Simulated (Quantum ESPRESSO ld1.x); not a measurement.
# Ir in [Xe] 4f14 5d7 6s2: an all-electron calculation

Wanted: eigenvalues, radial structure and energy terms of neutral iridium.

Program: Quantum ESPRESSO ld1.x 7.5. Level of theory: scalar-relativistic Kohn-Sham, OLYP, spin-unpolarised, spherical densities, point nucleus. These are calculated values, not measurements, unless marked.

## Step 1: Starting point

| Property | Result |
| --- | --- |
| element | iridium (Z = 77) |
| charge | 0 |
| electrons | 77 |
| configuration | [Xe] 4f14 5d7 6s2 |

The outer shells:

Ir
```
[Xe] core
4f [↑↓][↑↓][↑↓][↑↓][↑↓][↑↓][↑↓]
5d [↑↓][↑↓][↑ ][↑ ][↑ ]
6s [↑↓]
```

## Step 2: The calculation

Input file ld1.in:

```fortran
 &input
    atom='Ir',
    iswitch=1,
    rel=1,
    dft='OLYP',
    config='[Xe] 4f14 5d7 6s2',
    prefix='ld1',
    max_out_wfc=37,
    file_charge='ld1.rho',
 /
```

Q: Predict the outcome of this run.

As calculated:

| quantity | value |
| --- | --- |
| total energy | -17833.871 hartree |
| exchange-correlation share of it | 1.98 % |
| −T/E | 1.1120 |
| highest occupied level | 6s, -6.021 eV |
| most extended occupied level | 6s, <r> = 2.91 bohr |
| radius at density 0.001 e/bohr³ | 4.51 bohr |
| maxima of the radial density | 4 |
| ionisation energy, NIST | 8.967 (exp.) eV |

**Reading.** The radial density shows 4 maxima for 6 occupied principal shells; where shells overlap, one shows as a shoulder or not at all. Relativity lifts −T/E to 1.112. Minus the highest eigenvalue, 6.021 eV, is 67 % of the tabulated ionisation energy (8.967 eV); the potential of a semilocal functional falls off too fast, so its top eigenvalue is too shallow. Spin polarisation and multiplet splitting are left out. Spin-orbit splitting is averaged out at the scalar-relativistic level.

**Sources of the measured values.**

NIST reports: ionisation energy of Ir 8.96702 eV.

Cost: the calculation behind this needed 0.79 s (wall time) on one thread (processor not recorded).
